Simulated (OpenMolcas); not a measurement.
# Nb²⁺ among point charges: CASSCF and CASPT2 levels and susceptibility

How does a field of 4 point charges split the states of Nb²⁺, and what χT follows?

Program: OpenMolcas 26.06. Level of theory: state-averaged CASSCF and CASPT2, spin-orbit coupling by RASSI with atomic mean-field integrals. These are calculated values, not measurements, unless marked.

### Step 1. The system

```
Species                           : Nb²⁺ (niobium, Z = 41, 39 electrons)
Basis                             : ANO-RCC-VDZP [6s5p3d1f], 43 functions
Scalar Hamiltonian                : DKH2, point nucleus
Inactive shells                   : 1s 2s 2p 3s 3p 3d 4s 4p
Active space                      : 3 electrons in 5 orbitals (4d)
Some configurations of this space : 4d3
Orbitals                          : optimised for each spin and parity, averaged over all roots
```

The outer shells:

4d3
```
4d [↑ ][↑ ][↑ ][  ][  ]
```

The ion sits among 4 point charges of -0.8 e arranged as a tetrahedron (Td), 1.89 Å from the ion.

Each step is its own input file, run in one work folder so that later steps find the files of earlier ones. Labels, J, g values, rates, χT and fits are worked out afterwards by a script from the matrices that RASSI stores.

### Step 2. GATEWAY and SEWARD: basis and integrals

a.inp reads:

```
&GATEWAY
Coord
1

Nb 0.0 0.0 0.0
Basis=ANO-RCC-VDZP
Group=NoSym
NoMove
AngMom=0.0 0.0 0.0
AMFI
XField
4 Angstrom 0
1.091192 1.091192 1.091192 -0.800000
1.091192 -1.091192 -1.091192 -0.800000
-1.091192 1.091192 -1.091192 -0.800000
-1.091192 -1.091192 1.091192 -0.800000
&SEWARD
```

Run with:

```sh
$ OMP_NUM_THREADS=1 MOLCAS_MEM=1689 MOLCAS_PROJECT=a pymolcas a.inp > a.log
```

Output:

```text
Basis set label: NB.ANO-RCC...6S5P3D1F.

      Electronic valence basis set:
      ------------------
      Associated Effective Charge  41.000000 au
      Associated Actual Charge     41.000000 au
      Nuclear Model: Point charge

      Shell  nPrim  nBasis  Cartesian Spherical Contaminant
         s      21       6        X
         p      18       5        X
         d      13       3                 X
         f       6       1                 X
                  Relativistic Douglas-Kroll-Hess integrals:
                    - DKH order of Hamiltonian: 2
                    - DKH order of Properties : 0
                  Atomic mean-field integrals
```

### Step 3. CASSCF: quartets, 10 roots

a.inp reads:

```
&RASSCF
FileOrb=start.orb
Symmetry=1
Spin=4
nActEl=3 0 0
Inactive=18
Ras2=5
CIRoot=10 10 1
SDav=10
CIMx=300
Iter=120 100
PrWF=0.3
OrbListing=Nothing
MaxOrb=0
>>> COPY $Project.JobIph JOB001
```

start.orb holds the contracted functions of the basis, ordered by shell, or the orbitals of the step before.

Output:

```text
Wave function specifications:
      -----------------------------

      Number of closed shell electrons          36
      Number of electrons in active shells       3
      Max number of holes in RAS1 space          0
      Max nr of electrons in RAS3 space          0
      Number of inactive orbitals               18
      Number of active orbitals                  5
      Number of secondary orbitals              20
      Spin quantum number                      1.5
      State symmetry                             1
Orbital specifications:
      -----------------------

      Symmetry species                           1
                                                 a
      Frozen orbitals                            0
      Inactive orbitals                         18
      Active orbitals                            5
      RAS1 orbitals                              0
      RAS2 orbitals                              5
      RAS3 orbitals                              0
      Secondary orbitals                        20
      Deleted orbitals                           0
      Number of basis functions                 43
      Number of CSFs                            10
      Number of root(s) required                10
      Iter CI   SX   CI       RASSCF       Energy    max ROT     max BLB   max BLB  Level Ln srch  Step   QN
          iter iter root      energy       change     param      element    value   shift minimum  type update
 Nr of preliminary CI iterations:   1
      Total energies have been shifted. Add                -3000.00 au
        1   1    7    0  -817.86263870    0.00E+00  -7.96E-02   16  29 1 -8.46E-02*  0.45   0.00    SX    NO
        2   1    7    0  -817.89765396   -3.50E-02*  4.34E-02   18  31 1  2.66E-02*  0.49   0.00    SX    NO
        3   1    6    0  -817.90271674   -5.06E-03* -2.93E-02   19  28 1  1.14E-02*  0.49   0.00    SX    NO
        4   1    6    0  -817.90453312   -1.82E-03* -1.99E-02   19  28 1  7.64E-03*  0.49   0.00    SX    NO
        5   1    6    0  -817.90530981   -7.77E-04* -2.70E-02   19  28 1  5.16E-03*  0.49   2.50    LS   YES
        6   1    6    0  -817.90586807   -5.58E-04* -1.20E-02   18  31 1 -2.77E-03*  0.49   1.46    LS   YES
        7   1    6    0  -817.90593016   -6.21E-05*  2.69E-03   18  31 1 -3.96E-03*  0.48   1.04    QN   YES
        8   1    6    0  -817.90597061   -4.04E-05*  2.21E-03   18  31 1 -1.23E-03*  0.48   1.83    LS   YES
        9   1    6    0  -817.90598111   -1.05E-05*  6.88E-04   17  30 1  1.02E-03*  0.48   1.01    QN   YES
       10   1    4    0  -817.90598256   -1.45E-06*  1.38E-04    9  31 1  1.01E-04*  0.48   1.07    QN   YES
       11   1    4    0  -817.90598265   -8.36E-08*  9.77E-05   23  36 1  3.77E-05   0.48   1.43    QN   YES
       12   1    3    0  -817.90598266   -1.20E-08*  1.22E-05   16  26 1 -7.63E-06   0.48   1.06    QN   YES
       13   1    3    0  -817.90598266   -2.58E-10   4.26E-06   16  26 1 -3.64E-06   0.48   1.39    QN   YES
      Convergence after 13 iterations
       14   1    3    0  -817.90598266   -3.82E-11   4.26E-06   17  30 1  3.82E-07   0.48   1.39    QN   YES
      Natural orbitals and occupation numbers for root  1
      sym 1:   0.968472   0.031528   0.968472   0.031528   1.000000
      Natural orbitals and occupation numbers for root  2
      sym 1:   0.078032   0.921968   0.921968   0.078032   1.000000
      Natural orbitals and occupation numbers for root  3
      sym 1:   0.048937   0.048937   1.000000   0.951063   0.951063
::    RASSCF root number  1 Total energy:  -3817.92943555
::    RASSCF root number  2 Total energy:  -3817.92943555
::    RASSCF root number  3 Total energy:  -3817.92943555
::    RASSCF root number  4 Total energy:  -3817.91568515
::    RASSCF root number  5 Total energy:  -3817.91568515
::    RASSCF root number  6 Total energy:  -3817.91568515
::    RASSCF root number  7 Total energy:  -3817.90063364
::    RASSCF root number  8 Total energy:  -3817.87461028
::    RASSCF root number  9 Total energy:  -3817.87461028
::    RASSCF root number 10 Total energy:  -3817.87461028
```

### Step 4. Reference wave functions, doublets, 40 roots

a.inp reads:

```
&RASSCF
FileOrb=start.orb
Symmetry=1
Spin=2
nActEl=3 0 0
Inactive=18
Ras2=5
CIRoot=40 40 1
SDav=40
CIMx=300
Iter=120 100
PrWF=0.3
OrbListing=Nothing
MaxOrb=0
>>> COPY $Project.JobIph JOB002
```

Output:

```text
Wave function specifications:
      -----------------------------

      Number of closed shell electrons          36
      Number of electrons in active shells       3
      Max number of holes in RAS1 space          0
      Max nr of electrons in RAS3 space          0
      Number of inactive orbitals               18
      Number of active orbitals                  5
      Number of secondary orbitals              20
      Spin quantum number                      0.5
      State symmetry                             1
Orbital specifications:
      -----------------------

      Symmetry species                           1
                                                 a
      Frozen orbitals                            0
      Inactive orbitals                         18
      Active orbitals                            5
      RAS1 orbitals                              0
      RAS2 orbitals                              5
      RAS3 orbitals                              0
      Secondary orbitals                        20
      Deleted orbitals                           0
      Number of basis functions                 43
      Number of CSFs                            40
      Number of root(s) required                40
      Iter CI   SX   CI       RASSCF       Energy    max ROT     max BLB   max BLB  Level Ln srch  Step   QN
          iter iter root      energy       change     param      element    value   shift minimum  type update
 Nr of preliminary CI iterations:   1
      Total energies have been shifted. Add                -3000.00 au
        1   1    6    0  -817.83785585    0.00E+00  -1.03E-02   19  32 1 -6.24E-03*  0.48   0.00    SX    NO
        2   1    6    0  -817.83844913   -5.93E-04* -3.40E-03   16  31 1 -5.17E-03*  0.47   0.00    SX    NO
        3   1    6    0  -817.83853946   -9.03E-05* -2.39E-03   16  31 1 -1.81E-03*  0.47   0.00    SX    NO
        4   1    5    0  -817.83856175   -2.23E-05* -1.65E-03   16  31 1 -8.55E-04*  0.47   0.00    SX    NO
        5   1    5    0  -817.83856905   -7.30E-06* -2.44E-03   19  28 1  4.22E-04*  0.47   2.50    LS   YES
        6   1    5    0  -817.83857339   -4.34E-06* -6.61E-04   16  31 1  2.91E-04*  0.47   1.06    QN   YES
        7   1    5    0  -817.83857415   -7.61E-07* -7.24E-04   16  31 1  1.60E-04*  0.47   2.10    LS   YES
        8   1    5    0  -817.83857444   -2.87E-07*  1.11E-04   16  28 1 -5.94E-05   0.47   1.00    QN   YES
        9   1    4    0  -817.83857446   -2.18E-08*  9.20E-06   16  28 1 -1.20E-05   0.47   1.09    QN   YES
       10   1    4    0  -817.83857446   -6.65E-10  -3.97E-06   16  31 1 -2.53E-06   0.47   1.31    QN   YES
      Convergence after 10 iterations
       11   1    4    0  -817.83857446   -7.50E-11  -3.97E-06   16  28 1  6.04E-07   0.47   1.31    QN   YES
      Natural orbitals and occupation numbers for root  1
      sym 1:   0.093710   0.057868   0.980718   0.042614   1.825090
      Natural orbitals and occupation numbers for root  2
      sym 1:   0.035751   0.071594   1.825090   0.086847   0.980718
      Natural orbitals and occupation numbers for root  3
      sym 1:   0.965394   0.120968   0.762501   0.206046   0.945090
::    RASSCF root number  1 Total energy:  -3817.89010748
::    RASSCF root number  2 Total energy:  -3817.89010748
::    RASSCF root number  3 Total energy:  -3817.87846864
::    RASSCF root number  4 Total energy:  -3817.87846864
::    RASSCF root number  5 Total energy:  -3817.87846864
::    RASSCF root number  6 Total energy:  -3817.87668512
::    RASSCF root number  7 Total energy:  -3817.87668512
::    RASSCF root number  8 Total energy:  -3817.87668512
::    RASSCF root number  9 Total energy:  -3817.87103237
::    RASSCF root number 10 Total energy:  -3817.86351383
::    RASSCF root number 11 Total energy:  -3817.86351383
::    RASSCF root number 12 Total energy:  -3817.86351383
::    RASSCF root number 13 Total energy:  -3817.85740690
::    RASSCF root number 14 Total energy:  -3817.85740690
::    RASSCF root number 15 Total energy:  -3817.85740690
::    RASSCF root number 16 Total energy:  -3817.85439334
::    RASSCF root number 17 Total energy:  -3817.85439334
::    RASSCF root number 18 Total energy:  -3817.85439334
::    RASSCF root number 19 Total energy:  -3817.85382214
::    RASSCF root number 20 Total energy:  -3817.85382214
::    RASSCF root number 21 Total energy:  -3817.84600377
::    RASSCF root number 22 Total energy:  -3817.84600377
::    RASSCF root number 23 Total energy:  -3817.84600377
::    RASSCF root number 24 Total energy:  -3817.84183760
::    RASSCF root number 25 Total energy:  -3817.84183760
::    RASSCF root number 26 Total energy:  -3817.84183760
::    RASSCF root number 27 Total energy:  -3817.83958221
::    RASSCF root number 28 Total energy:  -3817.83958221
::    RASSCF root number 29 Total energy:  -3817.81465748
::    RASSCF root number 30 Total energy:  -3817.81372887
```

[end of part 1 of 2]

Of two timed runs behind this, the shorter took 5.4 s of wall time and the longer 12 s, on one thread of Arm Neoverse V1. The hosts were shared with other jobs.
